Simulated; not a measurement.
# YPt3: other elements on the same sites, part 3 of 3

The structure type of YPt3 is kept and its elements are changed: Y → Ga; Pt → Pd. Wanted are volume, gap and formation energy of each.

DFT PBEsol, scalar-relativistic, plane waves, PAW. Earlier steps stand in the parts before.

**8. The relaxation (YPd3)**

input.yaml

```yaml
crystal:
  lattice:
    - [4.1037182355, 0.0, 0.0]
    - [0.0, 4.1037182355, 0.0]
    - [0.0, 0.0, 4.1037182355]
  atoms:
    - { symbol: "Y", position: [0.0, 0.0, 0.0] }
    - { symbol: Pd, position: [0.0, 0.5, 0.5] }
    - { symbol: Pd, position: [0.5, 0.0, 0.5] }
    - { symbol: Pd, position: [0.5, 0.5, 0.0] }
basis:
  ecutwfc: 420
kpoints:
  mp_grid: { grid: [10, 10, 10] }
hamiltonian:
  xc: pbesol
scf:
  occupations: { method: gaussian, width: 0.1 }
output:
  forces: true
  stress: true
  eigenvalues: true
relax:
  adjacent_minimum: "off"
  f_tol: 0.01
  max_steps: 60
  cell: { stress_tol: 0.1 }
```

Started as:

```console
dft run input.yaml --threads 1 --pin off --max-ram 2560MiB --backend cpu --events-out ev --progress --plain --runs-dir out
```

What it wrote:

```text
Warning: RAYON_NUM_THREADS=1 ignored (pool sized by the plan → 1); use --threads N
Engine: dft, aarch64-unknown-linux-gnu
Pseudopotentials: kind: paw
Pseudopotential: Y, paw, valence charge 11, recommended cutoff 420 eV (normal), Y.paw
Pseudopotential: Pd, paw, valence charge 18, recommended cutoff 420 eV (normal), Pd.paw
Functional definition: PBEsol
  exchange = pbesol_x
  correlation = pbesol_c
Crystal: 4 atoms, lattice volume = 69.109 Å³
Basis set: ecut = 420 eV, 1357 PW (Γ), exchange–correlation on 60×60×60 points (8 copies of the dense FFT grid, shifted against one another)
Bands: 39, of which v1, the nominal top of the filled ones, is band 33 counted from 1 (32 counted from 0)
Symmetry: 48 space group operations
Space group: Pm-3m (ITA 221), of the structure as read, at distance tolerance 4.1e-5 Å
k-points: 56 of 1000
Non-local potential: Y, projectors of the file, l = 0: 3, l = 1: 2, l = 2: 2, l = 3: 1
Non-local potential: Pd, projectors of the file, l = 0: 2, l = 1: 2, l = 2: 2, l = 3: 1
PAW form: soft (Blöchl's): semilocal exchange-correlation on the pseudo side does not see the compensation charge
PAW frozen core: Y, regenerated for the run's functional, and the local potential with it (the file was generated under x = pbe(κ = 0.804, μ = 0.2195149727645171), c = pbe(β = 0.06672455060314922))
PAW frozen core: Pd, regenerated for the run's functional, and the local potential with it (the file was generated under x = pbe(κ = 0.804, μ = 0.2195149727645171), c = pbe(β = 0.06672455060314922))
PAW one-centre angular grid: Y, 590 points (default); XC on 64 Gauss nodes
PAW one-centre angular grid: Pd, 590 points (default); XC on 64 Gauss nodes
Initial density: superposition of atomic densities (neutral atoms: chi_scale 0, normalization atom), corrected by the library's trained network
Initial wavefunctions: pseudopotential atomic-orbital guess
Functional: x = pbesol(κ = 0.804, μ = 0.12345679012345678), c = pbesol(β = 0.046)
SCF iter   1: F=—  HF=-24518.463818 eV  |F-HF|=—  |Δ(HF+E_count)|=         —  Δρ=1.02e-2  dr2=8.84e-2  ethr=1.77e-3  ⟨swp⟩=5.4  Hψ=7850  notcnv=0
preconditioner: auto → Kerker (q_TF=auto, 2.701 Å⁻¹)  [metal: Δε(μ)=0.031 eV  Ē_g=8.939 eV  σ=0.100 eV  W_gap=0.17  n_scr=26 (ndim 8)  ℏωp=27.9 eV  f_vac=0.000  D(μ)=1.89/eV (n_scr^D=18)]
SCF iter   2: F=—  HF=-24518.451157 eV  |F-HF|=—  |Δ(HF+E_count)|=   1.27e-2  Δρ=3.69e-3  dr2=1.37e-2  ethr=1.36e-4  ⟨swp⟩=1.0  Hψ=2632  notcnv=0
SCF iter   3: F=—  HF=-24518.448957 eV  |F-HF|=—  |Δ(HF+E_count)|=   2.20e-3  Δρ=9.24e-4  dr2=1.00e-3  ethr=2.11e-5  ⟨swp⟩=1.9  Hψ=2354  notcnv=0
SCF iter   4: F=—  HF=-24518.448771 eV  |F-HF|=—  |Δ(HF+E_count)|=   1.87e-4  Δρ=2.11e-4  dr2=5.30e-5  ethr=1.54e-6  ⟨swp⟩=1.9  Hψ=2562  notcnv=0
SCF iter   5: F=—  HF=-24518.448776 eV  |F-HF|=—  |Δ(HF+E_count)|=   5.42e-6  Δρ=5.18e-5  dr2=1.73e-6  ethr=8.15e-8  ⟨swp⟩=2.0  Hψ=2943  notcnv=0
SCF iter   6: F=-24518.448776 eV  HF=-24518.448776 eV  |F-HF|=3.00e-8  |Δ(HF+E_count)|=   2.70e-7  Δρ=9.42e-6  dr2=6.60e-8  ethr=1.54e-10  ⟨swp⟩=6.4  Hψ=9161  notcnv=0
SCF 1 converged in 6 iterations: F = -24518.448776 eV  dr2 = 6.60e-8
relax step   1: F+E_penalty+E_count = -24518.44877573 eV  Δ(F+E_penalty+E_count) = +0.000e0 eV  max|allowed force component| = 6.002e-29 eV/Å  Δτ_max = 0.0000 Å  P = -4.618 GPa  Ω = 69.109 Å³  (6 SCF iters, dr2 threshold 1.00e-7 eV, accepted)
Crystal: 4 atoms, lattice volume = 62.878 Å³
Basis set: ecut = 420 eV, 1237 PW (Γ), exchange–correlation on 60×60×60 points (8 copies of the dense FFT grid, shifted against one another)
Initial density: handed on by an earlier stage of this run
Initial wavefunctions: those handed on with the density
iter 1 solved again at ethr=1.18e-3 eV; its pass at ethr=3.10e-3 eV (dr2=7.67e-1 eV) is discarded
SCF iter   1: F=—  HF=-24518.508757 eV  |F-HF|=—  |Δ(HF+E_count)|=         —  Δρ=2.58e-2  dr2=7.71e-1  ethr=1.18e-3  ⟨swp⟩=1.0  Hψ=9367  notcnv=0
preconditioner: auto → Kerker (q_TF=auto, 2.743 Å⁻¹)  [metal: Δε(μ)=0.018 eV  Ē_g=9.348 eV  σ=0.100 eV  W_gap=0.10  n_scr=26 (ndim 8)  ℏωp=29.2 eV  f_vac=0.000  D(μ)=2.59/eV (n_scr^D=18)]
SCF iter   2: F=—  HF=-24518.419831 eV  |F-HF|=—  |Δ(HF+E_count)|=   8.89e-2  Δρ=1.30e-2  dr2=2.42e-1  ethr=1.18e-3  ⟨swp⟩=2.0  Hψ=2459  notcnv=0
SCF iter   3: F=—  HF=-24518.373992 eV  |F-HF|=—  |Δ(HF+E_count)|=   4.58e-2  Δρ=3.55e-3  dr2=2.22e-2  ethr=3.72e-4  ⟨swp⟩=1.9  Hψ=2698  notcnv=0  defer=2
SCF iter   4: F=—  HF=-24518.368699 eV  |F-HF|=—  |Δ(HF+E_count)|=   5.29e-3  Δρ=9.50e-4  dr2=5.40e-4  ethr=3.42e-5  ⟨swp⟩=1.7  Hψ=2756  notcnv=0  defer=3
SCF iter   5: F=—  HF=-24518.368569 eV  |F-HF|=—  |Δ(HF+E_count)|=   1.30e-4  Δρ=1.42e-4  dr2=7.13e-6  ethr=8.31e-7  ⟨swp⟩=2.0  Hψ=3067  notcnv=0  defer=3
SCF iter   6: F=—  HF=-24518.368568 eV  |F-HF|=—  |Δ(HF+E_count)|=   1.39e-6  Δρ=2.45e-5  dr2=3.82e-7  ethr=6.15e-10  ⟨swp⟩=7.3  Hψ=8832  notcnv=0
SCF iter   7: F=-24518.368567 eV  HF=-24518.368568 eV  |F-HF|=5.38e-9  |Δ(HF+E_count)|=   4.28e-8  Δρ=5.37e-6  dr2=1.82e-8  ethr=5.88e-10  ⟨swp⟩=2.0  Hψ=7452  notcnv=0
SCF 2 converged in 7 iterations: F = -24518.368567 eV  dr2 = 1.82e-8
relax step   2: F+E_penalty+E_count = -24518.36856750 eV  Δ(F+E_penalty+E_count) = +8.021e-2 eV  max|allowed force component| = 2.123e-29 eV/Å  Δτ_max = 0.0000 Å  P = +10.167 GPa  Ω = 62.878 Å³  energy of the carried Pulay correction = +1.205e-3 eV  (7 SCF iters, dr2 threshold 4.00e-7 eV, rejected (line search))
Crystal: 4 atoms, lattice volume = 67.034 Å³
iter 1 solved again at ethr=5.36e-4 eV; its pass at ethr=3.10e-3 eV (dr2=3.48e-1 eV) is discarded
SCF iter   1: F=—  HF=-24518.553918 eV  |F-HF|=—  |Δ(HF+E_count)|=         —  Δρ=1.64e-2  dr2=3.49e-1  ethr=5.36e-4  ⟨swp⟩=1.0  Hψ=10508  notcnv=0
preconditioner: auto → Kerker (q_TF=auto, 2.714 Å⁻¹)  [metal: Δε(μ)=0.063 eV  Ē_g=9.273 eV  σ=0.100 eV  W_gap=0.34  n_scr=26 (ndim 8)  ℏωp=28.3 eV  f_vac=0.000  D(μ)=1.23/eV (n_scr^D=6)]
SCF iter   2: F=—  HF=-24518.493308 eV  |F-HF|=—  |Δ(HF+E_count)|=   6.06e-2  Δρ=6.06e-3  dr2=3.03e-2  ethr=5.36e-4  ⟨swp⟩=2.0  Hψ=3300  notcnv=0
SCF iter   3: F=—  HF=-24518.487296 eV  |F-HF|=—  |Δ(HF+E_count)|=   6.01e-3  Δρ=3.09e-3  dr2=1.23e-2  ethr=4.66e-5  ⟨swp⟩=1.0  Hψ=2312  notcnv=0
SCF iter   4: F=—  HF=-24518.483674 eV  |F-HF|=—  |Δ(HF+E_count)|=   3.62e-3  Δρ=7.01e-4  dr2=3.62e-4  ethr=1.89e-5  ⟨swp⟩=2.1  Hψ=3017  notcnv=0
SCF iter   5: F=—  HF=-24518.483581 eV  |F-HF|=—  |Δ(HF+E_count)|=   9.31e-5  Δρ=2.04e-4  dr2=4.08e-5  ethr=5.56e-7  ⟨swp⟩=2.0  Hψ=3046  notcnv=0  defer=1
SCF iter   6: F=—  HF=-24518.483589 eV  |F-HF|=—  |Δ(HF+E_count)|=   8.25e-6  Δρ=7.53e-5  dr2=5.28e-6  ethr=6.27e-8  ⟨swp⟩=2.0  Hψ=2962  notcnv=0  defer=1
SCF iter   7: F=—  HF=-24518.483587 eV  |F-HF|=—  |Δ(HF+E_count)|=   2.29e-6  Δρ=1.31e-5  dr2=1.65e-7  ethr=8.13e-9  ⟨swp⟩=1.7  Hψ=2392  notcnv=0  defer=1
SCF iter   8: F=—  HF=-24518.483587 eV  |F-HF|=—  |Δ(HF+E_count)|=   2.91e-8  Δρ=2.92e-6  dr2=6.47e-9  ethr=2.54e-10  ⟨swp⟩=2.0  Hψ=2923  notcnv=0  defer=1
SCF iter   9: F=—  HF=-24518.483587 eV  |F-HF|=—  |Δ(HF+E_count)|=   1.04e-9  Δρ=5.36e-7  dr2=1.99e-10  ethr=9.95e-12  ⟨swp⟩=2.1  Hψ=3003  notcnv=0  defer=1
SCF iter  10: F=-24518.483587 eV  HF=-24518.483587 eV  |F-HF|=0.00e0  |Δ(HF+E_count)|=  2.91e-11  Δρ=8.93e-8  dr2=4.17e-12  ethr=1.00e-12  ⟨swp⟩=5.3  Hψ=7087  notcnv=0
SCF 3 converged in 10 iterations: F = -24518.483587 eV  dr2 = 4.17e-12
relax step   3: F+E_penalty+E_count = -24518.48358654 eV  Δ(F+E_penalty+E_count) = -3.481e-2 eV  max|allowed force component| = 1.893e-29 eV/Å  Δτ_max = 0.0000 Å  P = -0.575 GPa  Ω = 67.034 Å³  energy of the carried Pulay correction = +3.891e-4 eV  (10 SCF iters, accepted)
Crystal: 4 atoms, lattice volume = 66.749 Å³
Basis set: ecut = 420 eV, 1309 PW (Γ), exchange–correlation on 60×60×60 points (8 copies of the dense FFT grid, shifted against one another)
iter 1 solved again at ethr=2.32e-6 eV; its pass at ethr=3.10e-3 eV (dr2=1.51e-3 eV) is discarded
SCF iter   1: F=—  HF=-24518.484432 eV  |F-HF|=—  |Δ(HF+E_count)|=         —  Δρ=1.18e-3  dr2=1.75e-3  ethr=2.32e-6  ⟨swp⟩=2.0  Hψ=8740  notcnv=0
preconditioner: auto → Kerker (q_TF=auto, 2.716 Å⁻¹)  [metal: Δε(μ)=0.073 eV  Ē_g=9.161 eV  σ=0.100 eV  W_gap=0.39  n_scr=26 (ndim 8)  ℏωp=28.4 eV  f_vac=0.000  D(μ)=1.70/eV (n_scr^D=6)]
SCF iter   2: F=—  HF=-24518.484223 eV  |F-HF|=—  |Δ(HF+E_count)|=   2.10e-4  Δρ=5.54e-4  dr2=4.85e-4  ethr=2.32e-6  ⟨swp⟩=1.0  Hψ=2184  notcnv=0
SCF iter   3: F=—  HF=-24518.484125 eV  |F-HF|=—  |Δ(HF+E_count)|=   9.80e-5  Δρ=1.62e-4  dr2=4.98e-5  ethr=7.46e-7  ⟨swp⟩=1.2  Hψ=2239  notcnv=0
SCF iter   4: F=—  HF=-24518.484119 eV  |F-HF|=—  |Δ(HF+E_count)|=   5.86e-6  Δρ=4.82e-5  dr2=1.72e-6  ethr=7.66e-8  ⟨swp⟩=2.0  Hψ=2619  notcnv=0
iter 5 did not close the SCF: its close was put off for the readings that it lacked (scf_convergence_deferred on its scf_iter line)
SCF iter   5: F=-24518.484118 eV  HF=-24518.484118 eV  |F-HF|=1.22e-8  |Δ(HF+E_count)|=   5.16e-7  Δρ=9.09e-6  dr2=3.86e-8  ethr=2.64e-9  ⟨swp⟩=2.0  Hψ=3089  notcnv=0
SCF iter   6: F=-24518.484118 eV  HF=-24518.484118 eV  |F-HF|=4.77e-10  |Δ(HF+E_count)|=   1.53e-9  Δρ=1.46e-6  dr2=1.43e-9  ethr=5.93e-11  ⟨swp⟩=1.8  Hψ=6576  notcnv=0
SCF 4 converged in 6 iterations: F = -24518.484118 eV  dr2 = 1.43e-9
relax step   4: F+E_penalty+E_count = -24518.48411841 eV  Δ(F+E_penalty+E_count) = -5.319e-4 eV  max|allowed force component| = 7.757e-30 eV/Å  Δτ_max = 0.0000 Å  P = +0.041 GPa  Ω = 66.749 Å³  energy of the carried Pulay correction = +4.435e-4 eV  (6 SCF iters, dr2 threshold 4.00e-7 eV, accepted)
Initial wavefunctions: pseudopotential atomic-orbital guess (no wavefunctions were taken with the density)
iter 1 solved again at ethr=1.42e-8 eV; its pass at ethr=3.10e-3 eV (dr2=9.25e-6 eV) is discarded
SCF iter   1: F=—  HF=-24518.483583 eV  |F-HF|=—  |Δ(HF+E_count)|=         —  Δρ=5.39e-5  dr2=3.38e-7  ethr=1.42e-8  ⟨swp⟩=3.5  Hψ=13398  notcnv=0
preconditioner: auto → Kerker (q_TF=auto, 2.716 Å⁻¹)  [metal: Δε(μ)=0.054 eV  Ē_g=9.169 eV  σ=0.100 eV  W_gap=0.30  n_scr=26 (ndim 8)  ℏωp=28.4 eV  f_vac=0.000  D(μ)=1.68/eV (n_scr^D=6)]
SCF iter   2: F=—  HF=-24518.483591 eV  |F-HF|=—  |Δ(HF+E_count)|=   8.08e-6  Δρ=2.75e-5  dr2=8.70e-8  ethr=5.20e-10  ⟨swp⟩=2.0  Hψ=3805  notcnv=0
SCF iter   3: F=—  HF=-24518.483591 eV  |F-HF|=—  |Δ(HF+E_count)|=   3.01e-8  Δρ=4.58e-6  dr2=2.59e-9  ethr=1.34e-10  ⟨swp⟩=2.0  Hψ=4002  notcnv=0
iter 4 did not close the SCF: its close was put off for the readings that it lacked (scf_convergence_deferred on its scf_iter line)
SCF iter   4: F=-24518.483591 eV  HF=-24518.483591 eV  |F-HF|=1.46e-11  |Δ(HF+E_count)|=   1.74e-9  Δρ=5.22e-7  dr2=7.38e-11  ethr=3.98e-12  ⟨swp⟩=2.9  Hψ=4228  notcnv=0
iter 5 did not close the SCF: its close was put off for the readings that it lacked (scf_convergence_deferred on its scf_iter line)
SCF iter   5: F=-24518.483591 eV  HF=-24518.483591 eV  |F-HF|=0.00e0  |Δ(HF+E_count)|=  2.91e-11  Δρ=7.17e-8  dr2=2.89e-12  ethr=1.00e-12  ⟨swp⟩=1.0  Hψ=2184  notcnv=0
iter 6 did not close the SCF: its close was put off for the readings that it lacked (scf_convergence_deferred on its scf_iter line)
SCF iter   6: F=-24518.483591 eV  HF=-24518.483591 eV  |F-HF|=3.64e-12  |Δ(HF+E_count)|=    0.00e0  Δρ=1.61e-8  dr2=2.45e-13  ethr=1.00e-12  ⟨swp⟩=1.0  Hψ=2184  notcnv=0
iter 7 did not close the SCF: its close was put off for the readings that it lacked (scf_convergence_deferred on its scf_iter line)
SCF iter   7: F=-24518.483591 eV  HF=-24518.483591 eV  |F-HF|=7.28e-12  |Δ(HF+E_count)|=    0.00e0  Δρ=3.55e-9  dr2=1.32e-14  ethr=1.00e-12  ⟨swp⟩=1.0  Hψ=2184  notcnv=0
SCF iter   8: F=-24518.483591 eV  HF=-24518.483591 eV  |F-HF|=0.00e0  |Δ(HF+E_count)|=    0.00e0  Δρ=6.73e-10  dr2=5.97e-16  ethr=1.00e-12  ⟨swp⟩=1.0  Hψ=4592  notcnv=0
SCF 5 converged in 8 iterations: F = -24518.483591 eV  dr2 = 5.97e-16
relax step   5: F+E_penalty+E_count = -24518.48359069 eV  Δ(F+E_penalty+E_count) = +5.277e-4 eV  max|allowed force component| = 1.124e-29 eV/Å  Δτ_max = 0.0000 Å  P = +0.053 GPa  Ω = 66.749 Å³  stress off target by 5.33e-2 GPa  SCF on the basis re-selected at this cell (its energy is not comparable with the rows above)  (8 SCF iters)
basis re-selected at this cell: Δ(F+E_penalty+E_count) = +5.277e-4 eV, ΔP = +0.012 GPa vs the last step (what re-selecting the basis moved, of the pressure what is left beyond the Pulay correction that the steps carried, after the strain that the cell walked since its last selection, with what the two solves' SCF thresholds leave and, on support functions, any second-order correction that the steps lacked; it is no measure of the basis error at this ecutwfc). This SCF's stress stands 5.33e-2 GPa from its target on what of the cell is left free (relax.cell.stress_tol is 1.00e-1 GPa) and its largest allowed force component is 1.12e-29 eV/Å (relax.f_tol is 1.00e-2 eV/Å): within both
SCF converged after 8 iterations
Free energy (F): -24518.483591 eV
Harris-Foulkes:  -24518.483591 eV  (|F-HF|=0.00e0)
Internal energy: -24518.475175 eV  (E = F + TS)
E sigma→0 (E₀):  -24518.479383 eV
Entropy (-TS):   -0.008416 eV (-2.104 meV/atom)
Fermi energy:    17.620154 eV
--- Per-component energies (eV) ---
  E_band       = -546.195531
  E_kinetic    = 1855.641621
  E_local      = -6439.466452  (includes V_loc(G=0)·N_el)
  E_nonlocal   = 708.719968
  E_hartree    = 2606.433387
  E_xc         = -678.621164
  E_vxc        = -836.784747  (∫ρ·V_xc dr)
  E_paw        = -13829.768038  (= ΣΔE_a)
  E_vpaw       = -1047.173273  (= ΣTr[D̂ρ^β])
  E_aug_tail   = 0.000578  (compensation charges beyond the density's cutoff)
  E_ewald      = -8742.471419
  E_core_change = 1.056345  (= ΣΔE_core)
  E_smearing   = -0.008416  (= −TS)
  E_closure    = -0.000000  (closes the sum)
  Σ components = -24518.483591   (vs F -24518.483591, Δ=0.00e0)
--- Forces (eV/Å), atoms counted from 1 ---
  atom   1  Y     -0.00000000    -0.00000000     0.00000000
  atom   2  Pd    -0.00000000     0.00000000     0.00000000
  atom   3  Pd    -0.00000000     0.00000000     0.00000000
  atom   4  Pd     0.00000000     0.00000000     0.00000000
  max |Σ_I F_I| component: 2.79e-29 eV/Å
--- Stress (GPa, compression-positive) ---
        0.053267      -0.000000      -0.000000
       -0.000000       0.053267      -0.000000
       -0.000000      -0.000000       0.053267
  P = ⅓ Tr σ = 0.0533 GPa (0.533 kbar)
--- Band table (eV; the first three rows and the last of 56) ---
  k-point 0: bands = ["-66.2346", "-66.2032", "-66.2032", "-32.0803", "-32.0803", "-32.0803", "-32.0116", "-32.0116", "-32.0116", "-31.8409", "-31.8409", "-31.8409", "-23.8194", "-3.9160", "-3.9160", "-3.9160", "11.2550", "12.7717", "12.7717", "13.0725", "13.2271", "13.2271", "13.2271", "15.3441", "15.3441", "15.3441", "16.6546", "16.6546", "17.1844", "17.6385", "17.6385", "17.6385", "21.2392", "21.2392", "21.2392", "21.4068", "21.4068", "23.7426", "23.7426"]
  k-point 1: bands = ["-66.2339", "-66.2039", "-66.2032", "-32.0781", "-32.0781", "-32.0774", "-32.0123", "-32.0123", "-32.0118", "-31.8444", "-31.8424", "-31.8424", "-23.8182", "-3.9317", "-3.9177", "-3.9177", "11.3807", "12.8441", "12.8542", "13.1345", "13.2674", "13.2963", "13.2963", "15.2896", "15.3816", "15.3816", "16.5920", "16.6611", "17.1180", "17.4261", "17.4261", "17.6387", "20.2777", "21.1857", "21.1857", "21.3344", "21.9843", "23.7132", "23.8504"]
  k-point 2: bands = ["-66.2320", "-66.2058", "-66.2032", "-32.0719", "-32.0719", "-32.0693", "-32.0144", "-32.0144", "-32.0123", "-31.8541", "-31.8465", "-31.8465", "-23.8151", "-3.9725", "-3.9222", "-3.9222", "11.7435", "13.0389", "13.0902", "13.3104", "13.3845", "13.5007", "13.5007", "15.1355", "15.4815", "15.4815", "16.4170", "16.6670", "16.9106", "16.9106", "16.9320", "17.6392", "19.0220", "20.9130", "20.9130", "21.1392", "22.2483", "23.6397", "24.3119"]
  k-point 55: bands = ["-66.2136", "-66.2136", "-66.2136", "-32.1054", "-32.1054", "-32.1054", "-32.0350", "-31.9486", "-31.9486", "-31.9486", "-31.8075", "-31.8075", "-23.8054", "-3.9993", "-3.9993", "-3.9993", "12.9454", "12.9454", "12.9454", "13.2806", "14.7925", "14.7925", "14.7925", "15.4680", "15.4680", "15.4680", "15.6794", "15.6794", "17.3094", "17.3094", "17.3094", "18.3501", "19.4978", "19.4978", "19.4978", "20.4348", "20.4348", "20.4348", "23.3902"]
--- Relaxed structure (4 steps of the walk, 3 accepted, 1 SCFs on fresh bases) ---
  F+E_penalty+E_count = -24518.48359069 eV   max|allowed force component| = 1.124e-29 eV/Å   (the final SCF, on the basis selected at the relaxed cell)
  cell:  # Å, volume = 66.7493 Å³
    - [4.056474990705781, -3.4506244836937977e-34, 0.0]
    - [-3.4506244836937977e-34, 4.056474990705781, 8.024708101613482e-36]
    - [0.0, 8.024708101613482e-36, 4.056474990705781]
  atoms:
    - { symbol: Y, position: [6.558188755424934e-48, 6.558188755424932e-48, 2.6677377988169218e-48] }
    - { symbol: Pd, position: [-2.723012686641929e-47, 0.5, 0.5] }
    - { symbol: Pd, position: [0.5, -1.389436734541428e-47, 0.5] }
    - { symbol: Pd, position: [0.5, 0.5, -1.7785578667719754e-48] }
```

It took 35 s on 1 thread of Arm Neoverse V2, shared host; peak memory 0.41 GiB.

Step by step:

| step | energy from step 1 (eV/cell) | largest force component (eV/Å) | pressure (GPa) | volume (Å³) |
| --- | --- | --- | --- | --- |
| 1 | 0.0000 | 0.0000 | -4.62 | 69.11 |
| 2 | 0.0802 | 0.0000 | 10.17 | 62.88 |
| 3 | -0.0348 | 0.0000 | -0.58 | 67.03 |
| 4 | -0.0353 | 0.0000 | 0.04 | 66.75 |
| 5 | -0.0348 | 0.0000 | 0.05 | 66.75 |

Step 1 is the start. Step 5 repeats the geometry before it on a plane-wave basis chosen anew for that cell, so its energy need not be comparable with the rows above. Step 2 was tried and not accepted.

|  | before | after | change |
| --- | --- | --- | --- |
| a (Å) | 4.104 | 4.056 | -1.2 % |
| b (Å) | 4.104 | 4.056 | -1.2 % |
| c (Å) | 4.104 | 4.056 | -1.2 % |
| volume (Å³/atom) | 17.28 | 16.69 | -3.4 % |
| shortest distance (Å) | 2.902 | 2.868 | -1.2 % |
| space group (0.01 Å) | Pm-3m | Pm-3m | same |

The run keeps the 48 symmetry operations of the start, so it could not have lowered the symmetry.

**9. The crystals compared**

Lengths are those of the vectors of the cell that was run:

| swap | formula | volume (Å³/atom) | a (Å) | b (Å) | c (Å) | gap (eV) | space group | ΔH_f (eV/atom) |
| --- | --- | --- | --- | --- | --- | --- | --- | --- |
| none | YPt3 | 16.75 | 4.062 | 4.062 | 4.062 | metal | Pm-3m (221) | -0.990 |
| Y → Ga | GaPt3 | 14.72 | 3.890 | 3.890 | 3.890 | metal | Pm-3m (221) | -0.452 |
| Pt → Pd | YPd3 | 16.69 | 4.056 | 4.056 | 4.056 | metal | Pm-3m (221) | -0.864 |

Lengths are those of the computed cell. ΔH_f is taken against the elements in their standard states, computed with the same functional; temperature and zero-point motion are left out.

**10. Summary of results**

What follows sums up all 3 parts.

| quantity | value |
| --- | --- |
| Y → Ga (GaPt3) | 14.72 Å³/atom, gap none (metal), ΔH_f -0.45 eV/atom |
| Pt → Pd (YPd3) | 16.69 Å³/atom, gap none (metal), ΔH_f -0.86 eV/atom |

**Reading.** The volume per atom runs from -12.1 % (GaPt3) to -0.4 % (YPd3) against the relaxed parent. All of them are metals at this level. YPt3 has the lowest formation energy in this structure (-0.99 eV/atom). A negative value alone does not show stability: other structures and competing compounds were not computed. Spin-orbit coupling is left out for Pt.
